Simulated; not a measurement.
# C₉H₁₇GeNSi: one molecule under many settings

How do the results and run time of C₉H₁₇GeNSi respond when the settings are drawn wide?

The runs use an electronic-structure code, Gaussian basis; the settings change from run to run.

### Step 1. The relaxed structure

An earlier PBE0-D4 in a triple-zeta def2 set relaxation fixed the geometry.

SMILES `C[Si](C)(C)[N]([GeH3])c1ccccc1`, 29 atoms, charge 0, spin multiplicity 1.

Atoms are counted from 1 here; the program's logs count them from 0.

Bond lengths: C1–Si2 1.873 Å, C1–H13 1.093 Å, C1–H14 1.094 Å, C1–H15 1.092 Å, Si2–C3 1.868 Å, Si2–C4 1.873 Å, Si2–N5 1.752 Å, C3–H16 1.094 Å, C3–H17 1.093 Å, C3–H18 1.091 Å, C4–H19 1.094 Å, C4–H20 1.094 Å, C4–H21 1.093 Å, N5–Ge6 1.853 Å, N5–C7 1.405 Å, Ge6–H22 1.535 Å, Ge6–H23 1.542 Å, Ge6–H24 1.538 Å and more. Angles: Si2–C1–H13 111.5°, Si2–C1–H14 109.2°, Si2–C1–H15 112.8°, H13–C1–H14 107.6°, H13–C1–H15 108.2°, H14–C1–H15 107.2°, C1–Si2–C3 109.1°, C1–Si2–C4 108.2°, C1–Si2–N5 107.6°, C3–Si2–C4 110.5°, C3–Si2–N5 109.2°, C4–Si2–N5 112.2°, Si2–C3–H16 109.7°, Si2–C3–H17 110.6°, Si2–C3–H18 112.6°, H16–C3–H17 108.0°, H16–C3–H18 108.0°, H17–C3–H18 107.8° and more.

### Step 2. wB97M-V/def2-TZVPD

Options: atoms shaken by 0.03 Å, finite nuclei.

in.yaml

```yaml
crystal:
  periodic: [false, false, false]
  atoms:
    - {symbol: C, position_ang: [-1.622779, 1.738268, 2.059229]}
    - {symbol: Si, position_ang: [-0.082571, 0.911122, 1.290231]}
    - {symbol: C, position_ang: [0.245406, -0.609288, 2.273278]}
    - {symbol: C, position_ang: [1.295267, 2.119211, 1.438770]}
    - {symbol: N, position_ang: [-0.473461, 0.439554, -0.400729]}
    - {symbol: Ge, position_ang: [-1.645420, 1.524062, -1.360578]}
    - {symbol: C, position_ang: [0.076072, -0.634198, -0.960670]}
    - {symbol: C, position_ang: [-0.707796, -1.537006, -1.754632]}
    - {symbol: C, position_ang: [-0.053942, -2.617435, -2.325203]}
    - {symbol: C, position_ang: [1.277486, -2.900090, -2.197950]}
    - {symbol: C, position_ang: [2.020074, -1.986107, -1.446429]}
    - {symbol: C, position_ang: [1.448598, -0.931253, -0.881302]}
    - {symbol: H, position_ang: [-2.486859, 1.144990, 1.929488]}
    - {symbol: H, position_ang: [-1.476798, 2.014996, 3.087250]}
    - {symbol: H, position_ang: [-1.838047, 2.684259, 1.578845]}
    - {symbol: H, position_ang: [0.344376, -0.386583, 3.345975]}
    - {symbol: H, position_ang: [-0.580333, -1.303910, 2.172722]}
    - {symbol: H, position_ang: [1.130050, -1.152987, 1.958448]}
    - {symbol: H, position_ang: [1.463553, 2.453509, 2.442516]}
    - {symbol: H, position_ang: [1.119866, 3.017191, 0.796909]}
    - {symbol: H, position_ang: [2.242400, 1.722294, 1.059180]}
    - {symbol: H, position_ang: [-1.311202, 1.256925, -2.808263]}
    - {symbol: H, position_ang: [-3.198755, 0.934538, -1.136820]}
    - {symbol: H, position_ang: [-1.596079, 2.965388, -0.955302]}
    - {symbol: H, position_ang: [-1.755696, -1.351706, -1.828314]}
    - {symbol: H, position_ang: [-0.797432, -3.272880, -2.917272]}
    - {symbol: H, position_ang: [1.701903, -3.775032, -2.670818]}
    - {symbol: H, position_ang: [3.082206, -2.205255, -1.371791]}
    - {symbol: H, position_ang: [2.095516, -0.143457, -0.359304]}
basis:
  gaussian: {orbitals: def2-TZVPD, nuclear_model: gaussian}
hamiltonian: {xc: {name: wB97M-V}}
```

The run is started by

```sh
$ dft run in.yaml --threads 11 --pin off --events-out ev --progress --plain --max-ram 174080MiB --backend cuda --devices 0, --max-vram 75GiB
```

The program printed, shortened:

```text
Functional definition: wB97M-V
  name "wB97M-V"
  cite "Mardirossian & Head-Gordon, J. Chem. Phys. 144, 214110 (2016) doi:10.1063/1.4952647"
  cite "Becke, J. Chem. Phys. 107, 8554 (1997) doi:10.1063/1.475007"
  cite "Vydrov & Van Voorhis, J. Chem. Phys. 133, 244103 (2010) doi:10.1063/1.3521275"
  # Of w^i u^j: cxij and so on, Table III.
[...]
  gx(w, u) = 1 - cx + cx01*u + cx10*w
  gss(w, u) = css00 + css04*u^4 + css10*w + css20*w^2 + css43*w^4*u^3
  gos(w, u) = cos00 + cos10*w + (cos20 + cos21*u)*w^2 + (cos60 + cos61*u)*w^6
[...]
      + integral(e_c_pw_mod_opposite_spin*gos(b97_w_opposite, b97_u_opposite)) + vv10(b, c)
3310 factors; their error is unknown
1152 factors; integrals over basis functions are off by at most 3.8e-6 eV
[...]
mean field -75492.39158153 eV, -2774.2942200404 hartree, gradient 8.4e-5 eV, S^2 0.000000; 0 other end points of the search recorded, 0 dependent functions left out
reference -75492.39168513 eV, -2774.2942238475 hartree; 62, 62 occupied and 558, 558 virtual orbitals, 3310 factors
Total energy: -75492.39168513 eV, -2774.2942238475 hartree
```

It took 6.5 s on 1 × H100 with 11 threads of AMD EPYC 7R13, shared host; peak host memory 1.4 GiB.

### Step 3. PBE0/x2c-TZVPPall

This run has D3(BJ) dispersion.

in.yaml

```yaml
crystal:
  periodic: [false, false, false]
  atoms:
    - {symbol: C, position_ang: [-1.637745, 1.754852, 2.015788]}
    - {symbol: Si, position_ang: [-0.123423, 0.917265, 1.298887]}
    - {symbol: C, position_ang: [0.239598, -0.631470, 2.277958]}
    - {symbol: C, position_ang: [1.313871, 2.113782, 1.408785]}
    - {symbol: N, position_ang: [-0.495224, 0.478876, -0.356464]}
    - {symbol: Ge, position_ang: [-1.708237, 1.450927, -1.364357]}
    - {symbol: C, position_ang: [0.091578, -0.636152, -0.977122]}
    - {symbol: C, position_ang: [-0.676460, -1.530339, -1.727040]}
    - {symbol: C, position_ang: [-0.097772, -2.628453, -2.341119]}
    - {symbol: C, position_ang: [1.260386, -2.874681, -2.209628]}
    - {symbol: C, position_ang: [2.033470, -1.996663, -1.464575]}
    - {symbol: C, position_ang: [1.461468, -0.887030, -0.865699]}
    - {symbol: H, position_ang: [-2.526269, 1.124782, 1.923674]}
    - {symbol: H, position_ang: [-1.474055, 1.942828, 3.081031]}
    - {symbol: H, position_ang: [-1.851130, 2.717764, 1.546288]}
    - {symbol: H, position_ang: [0.385586, -0.375801, 3.331449]}
    - {symbol: H, position_ang: [-0.596126, -1.332732, 2.212572]}
    - {symbol: H, position_ang: [1.135409, -1.148078, 1.929989]}
    - {symbol: H, position_ang: [1.458069, 2.448738, 2.440354]}
    - {symbol: H, position_ang: [1.127524, 2.998647, 0.793941]}
    - {symbol: H, position_ang: [2.252021, 1.666659, 1.071835]}
    - {symbol: H, position_ang: [-1.306482, 1.291430, -2.836764]}
    - {symbol: H, position_ang: [-3.154134, 0.954972, -1.158590]}
    - {symbol: H, position_ang: [-1.619858, 2.920434, -0.920187]}
    - {symbol: H, position_ang: [-1.747001, -1.371443, -1.809974]}
    - {symbol: H, position_ang: [-0.719707, -3.304865, -2.916993]}
    - {symbol: H, position_ang: [1.711488, -3.737302, -2.684975]}
    - {symbol: H, position_ang: [3.099468, -2.166554, -1.359981]}
    - {symbol: H, position_ang: [2.084187, -0.188694, -0.318788]}
basis:
  gaussian: {orbitals: x2c-TZVPPall}
hamiltonian: {xc: {name: PBE0}, dispersion: d3bj}
output: {forces: true}
```

The command is unchanged.

The program printed, shortened:

```text
Functional definition: PBE0
  name "PBE0"
  cite "Adamo & Barone, J. Chem. Phys. 110, 6158 (1999) doi:10.1063/1.478522"
  cite "Perdew, Burke & Ernzerhof, Phys. Rev. Lett. 77, 3865 (1996) doi:10.1103/PhysRevLett.77.3865"
  parent pbe
[...]
3502 factors; their error is unknown
[...]
mean field -76092.79260132 eV, -2796.3585505512 hartree, gradient 1.7e-5 eV, S^2 0.000000; 0 other end points of the search recorded, 0 dependent functions left out
[...]
reference -76092.79265276 eV, -2796.3585524415 hartree; 62, 62 occupied and 576, 576 virtual orbitals, 3502 factors
Total energy: -76093.68528765 eV, -2796.3913561687 hartree
Relativity: scalar
Atom 0 at    -1.637745     1.754852     2.015788 Å, force    -0.020193     0.011355     0.014433 eV/Å
Atom 1 at    -0.123423     0.917265     1.298887 Å, force    -0.017036     0.015769     0.002023 eV/Å
[...]
Atom 19 at     1.127524     2.998647     0.793941 Å, force     0.002621    -0.024988     0.015569 eV/Å
Atom 20 at     2.252021     1.666659     1.071835 Å, force    -0.026375     0.009728     0.007674 eV/Å
Atom 21 at    -1.306482     1.291430    -2.836764 Å, force    -0.020739     0.005442     0.119545 eV/Å
Atom 22 at    -3.154134     0.954972    -1.158590 Å, force     0.107286     0.026413    -0.007561 eV/Å
Atom 23 at    -1.619858     2.920434    -0.920187 Å, force     0.002936    -0.113795    -0.027024 eV/Å
Atom 24 at    -1.747001    -1.371443    -1.809974 Å, force     0.031366     0.002452     0.002639 eV/Å
Atom 25 at    -0.719707    -3.304865    -2.916993 Å, force     0.017488     0.018673     0.015435 eV/Å
Atom 26 at     1.711488    -3.737302    -2.684975 Å, force    -0.011480     0.022053     0.012676 eV/Å
Atom 27 at     3.099468    -2.166554    -1.359981 Å, force    -0.029085     0.004518    -0.002272 eV/Å
Atom 28 at     2.084187    -0.188694    -0.318788 Å, force    -0.019597    -0.019083    -0.010137 eV/Å
Dipole moment:    -0.035487     0.091233     0.112087 e Å
```

Run time: 5.5 s. Hardware: 1 × H100 with 11 threads of AMD EPYC 7R13, shared host; peak host memory 1.5 GiB.

Largest force 0.121 eV/Å, dipole 0.71 D.

### Step 4. PBE-QIDH/def2-SVPD

Options: a point charge of 1.00 e beside it.

in.yaml, as its differences from that of step 3:

```diff
@@ -33,4 +33,4 @@
 basis:
-  gaussian: {orbitals: x2c-TZVPPall}
-hamiltonian: {xc: {name: PBE0}, dispersion: d3bj}
+  gaussian: {orbitals: def2-SVPD, point_charges: [{charge: 1.00, position_ang: [7.065, 0.774, 0.628]}]}
+hamiltonian: {xc: {name: PBE-QIDH}}
 output: {forces: true}
```

Launched as before.

The program printed, shortened:

```text
Functional definition: PBE-QIDH
  name "PBE-QIDH"
  cite "Brémond, Sancho-García, Pérez-Jiménez & Adamo, J. Chem. Phys. 141, 031101 (2014) doi:10.1063/1.4890314"
  cite "Perdew, Burke & Ernzerhof, Phys. Rev. Lett. 77, 3865 (1996) doi:10.1103/PhysRevLett.77.3865"
[...]
3955 factors; integrals over basis functions are off by at most 1.2e-3 eV
[...]
mean field -75423.26154874 eV, -2771.7537381935 hartree, gradient 3.0e-6 eV, S^2 0.000000; 0 other end points of the search recorded, 0 dependent functions left out
24 core orbitals not correlated: weight in the atoms' cores, before any rotation towards them, 1.000 or more for the frozen orbitals, at most 0.000 for the correlated occupied ones
reference -75423.26157165 eV, -2771.7537390352 hartree; 38, 38 occupied and 336, 336 virtual orbitals, 3955 factors
second order -55.84301514 eV of doubles, -0.00000000 eV of singles
[...]
Atom 19 at     1.127524     2.998647     0.793941 Å, force    -0.024300     0.086108    -0.057838 eV/Å
Atom 20 at     2.252021     1.666659     1.071835 Å, force     0.123480    -0.087800    -0.067634 eV/Å
Atom 21 at    -1.306482     1.291430    -2.836764 Å, force    -0.009093    -0.003301     0.165322 eV/Å
Atom 22 at    -3.154134     0.954972    -1.158590 Å, force     0.197511     0.038466    -0.007751 eV/Å
Atom 23 at    -1.619858     2.920434    -0.920187 Å, force     0.027615    -0.170537    -0.031928 eV/Å
Atom 24 at    -1.747001    -1.371443    -1.809974 Å, force    -0.103945     0.022674    -0.014970 eV/Å
Atom 25 at    -0.719707    -3.304865    -2.916993 Å, force    -0.064783    -0.080736    -0.055422 eV/Å
Atom 26 at     1.711488    -3.737302    -2.684975 Å, force     0.044424    -0.102960    -0.060264 eV/Å
Atom 27 at     3.099468    -2.166554    -1.359981 Å, force     0.153525    -0.073368    -0.001432 eV/Å
Atom 28 at     2.084187    -0.188694    -0.318788 Å, force     0.035325     0.131828     0.084464 eV/Å
Dipole moment:    -0.440957     0.045875     0.038948 e Å
```

Wall time 8.5 s (1 × H100 with 11 threads of AMD EPYC 7R13, shared host); peak host memory 4 GiB.

Largest force 0.360 eV/Å, dipole 2.14 D.

### Step 5. LC-wPBE/STO-3G

Set apart from the defaults: coordinates scaled by 0.92, density fitting with def2-universal-jkfit.

in.yaml

```yaml
crystal:
  periodic: [false, false, false]
  atoms:
    - {symbol: C, position_ang: [-1.506726, 1.614464, 1.854525]}
    - {symbol: Si, position_ang: [-0.113549, 0.843883, 1.194976]}
    - {symbol: C, position_ang: [0.220430, -0.580952, 2.095722]}
    - {symbol: C, position_ang: [1.208761, 1.944679, 1.296083]}
    - {symbol: N, position_ang: [-0.455606, 0.440566, -0.327947]}
    - {symbol: Ge, position_ang: [-1.571578, 1.334853, -1.255208]}
    - {symbol: C, position_ang: [0.084252, -0.585260, -0.898952]}
    - {symbol: C, position_ang: [-0.622343, -1.407912, -1.588877]}
    - {symbol: C, position_ang: [-0.089951, -2.418177, -2.153829]}
    - {symbol: C, position_ang: [1.159555, -2.644706, -2.032858]}
    - {symbol: C, position_ang: [1.870792, -1.836930, -1.347409]}
    - {symbol: C, position_ang: [1.344551, -0.816068, -0.796443]}
    - {symbol: H, position_ang: [-2.324168, 1.034800, 1.769780]}
    - {symbol: H, position_ang: [-1.356130, 1.787402, 2.834548]}
    - {symbol: H, position_ang: [-1.703040, 2.500343, 1.422585]}
    - {symbol: H, position_ang: [0.354739, -0.345737, 3.064933]}
    - {symbol: H, position_ang: [-0.548436, -1.226114, 2.035566]}
    - {symbol: H, position_ang: [1.044577, -1.056232, 1.775590]}
    - {symbol: H, position_ang: [1.341424, 2.252839, 2.245126]}
    - {symbol: H, position_ang: [1.037322, 2.758755, 0.730426]}
    - {symbol: H, position_ang: [2.071860, 1.533326, 0.986089]}
    - {symbol: H, position_ang: [-1.201963, 1.188116, -2.609823]}
    - {symbol: H, position_ang: [-2.901803, 0.878574, -1.065903]}
    - {symbol: H, position_ang: [-1.490270, 2.686799, -0.846572]}
    - {symbol: H, position_ang: [-1.607241, -1.261728, -1.665176]}
    - {symbol: H, position_ang: [-0.662130, -3.040476, -2.683633]}
    - {symbol: H, position_ang: [1.574569, -3.438318, -2.470177]}
    - {symbol: H, position_ang: [2.851510, -1.993230, -1.251182]}
    - {symbol: H, position_ang: [1.917452, -0.173599, -0.293285]}
basis:
  gaussian: {orbitals: STO-3G, fitting: {mean_field: def2-universal-jkfit}}
hamiltonian: {xc: {name: LC-wPBE}}
output: {forces: true}
```

The run is started by

```sh
$ dft run in.yaml --threads 11 --pin off --events-out ev --progress --plain --max-ram 174080MiB --backend cpu
```

The program printed, shortened:

```text
Functional definition: LC-wPBE
  name "LC-wPBE"
  cite "Vydrov & Scuseria, J. Chem. Phys. 125, 234109 (2006) doi:10.1063/1.2409292"
  cite "Heyd & Scuseria, J. Chem. Phys. 120, 7274 (2004) doi:10.1063/1.1668634"
  cite "Ernzerhof & Perdew, J. Chem. Phys. 109, 3313 (1998) doi:10.1063/1.476928"
  cite "Perdew, Burke & Ernzerhof, Phys. Rev. Lett. 77, 3865 (1996) doi:10.1103/PhysRevLett.77.3865"
  parent pbe
[...]
1452 factors; integrals over basis functions are off by at most 1.6e-2 eV
1452 factors; integrals over basis functions are off by at most 3.7e-7 eV
[...]
mean field -74596.10633523 eV, -2741.3563447629 hartree, gradient 6.0e-5 eV, S^2 0.000000; 0 other end points of the search recorded, 0 dependent functions left out
[...]
reference -74596.10633524 eV, -2741.3563447632 hartree; 62, 62 occupied and 32, 32 virtual orbitals, 1452 factors
[...]
Atom 19 at     1.037322     2.758755     0.730426 Å, force    -0.636894     3.598181    -2.411995 eV/Å
Atom 20 at     2.071860     1.533326     0.986089 Å, force     3.805049    -1.701729    -1.313177 eV/Å
Atom 21 at    -1.201963     1.188116    -2.609823 Å, force    -0.103116     0.106974     0.171764 eV/Å
Atom 22 at    -2.901803     0.878574    -1.065903 Å, force     0.127605     0.092416    -0.045809 eV/Å
Atom 23 at    -1.490270     2.686799    -0.846572 Å, force    -0.017226    -0.192922    -0.200367 eV/Å
Atom 24 at    -1.607241    -1.261728    -1.665176 Å, force    -4.892011     0.757158    -0.421053 eV/Å
Atom 25 at    -0.662130    -3.040476    -2.683633 Å, force    -2.968788    -3.269477    -2.768909 eV/Å
Atom 26 at     1.574569    -3.438318    -2.470177 Å, force     2.154862    -4.119621    -2.266598 eV/Å
Atom 27 at     2.851510    -1.993230    -1.251182 Å, force     5.117909    -0.837366     0.482377 eV/Å
Atom 28 at     1.917452    -0.173599    -0.293285 Å, force     2.898694     3.175659     2.542272 eV/Å
Dipole moment:    -0.117215     0.229836     0.151414 e Å
```

It took 1.7 s on 11 threads of AMD EPYC 7R13, shared host; peak memory 0.47 GiB.

Largest force 7.706 eV/Å, dipole 1.44 D.

### Step 6. PBE-QIDH/cc-pVDZ

Options: multiplicity 3, density fitting with def2-universal-jkfit.

in.yaml

```yaml
crystal:
  periodic: [false, false, false]
  atoms:
    - {symbol: C, position_ang: [-1.637745, 1.754852, 2.015788]}
    - {symbol: Si, position_ang: [-0.123423, 0.917265, 1.298887]}
    - {symbol: C, position_ang: [0.239598, -0.631470, 2.277958]}
    - {symbol: C, position_ang: [1.313871, 2.113782, 1.408785]}
    - {symbol: N, position_ang: [-0.495224, 0.478876, -0.356464]}
    - {symbol: Ge, position_ang: [-1.708237, 1.450927, -1.364357]}
    - {symbol: C, position_ang: [0.091578, -0.636152, -0.977122]}
    - {symbol: C, position_ang: [-0.676460, -1.530339, -1.727040]}
    - {symbol: C, position_ang: [-0.097772, -2.628453, -2.341119]}
    - {symbol: C, position_ang: [1.260386, -2.874681, -2.209628]}
    - {symbol: C, position_ang: [2.033470, -1.996663, -1.464575]}
    - {symbol: C, position_ang: [1.461468, -0.887030, -0.865699]}
    - {symbol: H, position_ang: [-2.526269, 1.124782, 1.923674]}
    - {symbol: H, position_ang: [-1.474055, 1.942828, 3.081031]}
    - {symbol: H, position_ang: [-1.851130, 2.717764, 1.546288]}
    - {symbol: H, position_ang: [0.385586, -0.375801, 3.331449]}
    - {symbol: H, position_ang: [-0.596126, -1.332732, 2.212572]}
    - {symbol: H, position_ang: [1.135409, -1.148078, 1.929989]}
    - {symbol: H, position_ang: [1.458069, 2.448738, 2.440354]}
    - {symbol: H, position_ang: [1.127524, 2.998647, 0.793941]}
    - {symbol: H, position_ang: [2.252021, 1.666659, 1.071835]}
    - {symbol: H, position_ang: [-1.306482, 1.291430, -2.836764]}
    - {symbol: H, position_ang: [-3.154134, 0.954972, -1.158590]}
    - {symbol: H, position_ang: [-1.619858, 2.920434, -0.920187]}
    - {symbol: H, position_ang: [-1.747001, -1.371443, -1.809974]}
    - {symbol: H, position_ang: [-0.719707, -3.304865, -2.916993]}
    - {symbol: H, position_ang: [1.711488, -3.737302, -2.684975]}
    - {symbol: H, position_ang: [3.099468, -2.166554, -1.359981]}
    - {symbol: H, position_ang: [2.084187, -0.188694, -0.318788]}
basis:
  gaussian: {orbitals: cc-pVDZ, fitting: {mean_field: def2-universal-jkfit}}
magnetization: {spin_polarized: true, initial_magnetization: 2}
hamiltonian: {xc: {name: PBE-QIDH}}
```

Same command.

The program printed, shortened:

```text
Functional definition: PBE-QIDH
  name "PBE-QIDH"
  cite "Brémond, Sancho-García, Pérez-Jiménez & Adamo, J. Chem. Phys. 141, 031101 (2014) doi:10.1063/1.4890314"
  cite "Perdew, Burke & Ernzerhof, Phys. Rev. Lett. 77, 3865 (1996) doi:10.1103/PhysRevLett.77.3865"
[...]
1452 factors; integrals over basis functions are off by at most 3.2e-1 eV
[...]
mean field -75436.07505312 eV, -2772.2246257941 hartree, gradient 7.5e-6 eV, S^2 2.165168; 2 other end points of the search recorded, 0 dependent functions left out
24 core orbitals not correlated: weight in the atoms' cores, before any rotation towards them, 1.000 or more for the frozen orbitals, at most 0.000 for the correlated occupied ones
reference -75436.07507131 eV, -2772.2246264626 hartree; 39, 37 occupied and 207, 209 virtual orbitals, 1452 factors
second order -48.43509436 eV of doubles, -0.00000000 eV of singles
Total energy: -75452.22010277 eV, -2772.8179454250 hartree
```

Wall time 20 s (11 threads of AMD EPYC 7R13, shared host); peak memory 1.6 GiB.

⟨S²⟩ 2.165. The spin excess of 0.17 shows a contaminated determinant.

### Step 7. B2GP-PLYP/pcseg-2

Options: high accuracy.

in.yaml, as its differences from that of step 6:

```diff
@@ -33,4 +33,4 @@
 basis:
-  gaussian: {orbitals: cc-pVDZ, fitting: {mean_field: def2-universal-jkfit}}
-magnetization: {spin_polarized: true, initial_magnetization: 2}
-hamiltonian: {xc: {name: PBE-QIDH}}
+  gaussian: {orbitals: pcseg-2}
+hamiltonian: {xc: {name: B2GP-PLYP}}
+accuracy: high
```

The run is started by

```sh
$ dft run in.yaml --threads 11 --pin off --events-out ev --progress --plain --max-ram 174080MiB --backend cuda --devices 0, --max-vram 75GiB
```

The program printed, shortened:

```text
Functional definition: B2GP-PLYP
  name "B2GP-PLYP"
  cite "Karton, Tarnopolsky, Lamère, Schatz & Martin, J. Phys. Chem. A 112, 12868 (2008) doi:10.1021/jp801805p"
  cite "Becke, Phys. Rev. A 38, 3098 (1988) doi:10.1103/PhysRevA.38.3098"
  cite "Lee, Yang & Parr, Phys. Rev. B 37, 785 (1988) doi:10.1103/PhysRevB.37.785"
[...]
11537 factors; integrals over basis functions are off by at most 1.2e-7 eV
[...]
mean field -75449.12146151 eV, -2772.7040724590 hartree, gradient 4.6e-8 eV, S^2 0.000000; 0 other end points of the search recorded, 0 dependent functions left out
24 core orbitals not correlated: weight in the atoms' cores, before any rotation towards them, 1.000 or more for the frozen orbitals, at most 0.000 for the correlated occupied ones
reference -75449.12149608 eV, -2772.7040737295 hartree; 38, 38 occupied and 553, 553 virtual orbitals, 11537 factors
second order -62.81565178 eV of doubles, -0.00000000 eV of singles
Total energy: -75471.73513072 eV, -2773.5351094744 hartree
```

Run time: 17 s. Hardware: 1 × H100 with 11 threads of AMD EPYC 7R13, shared host; peak host memory 13 GiB.

[end of part 1 of 2]
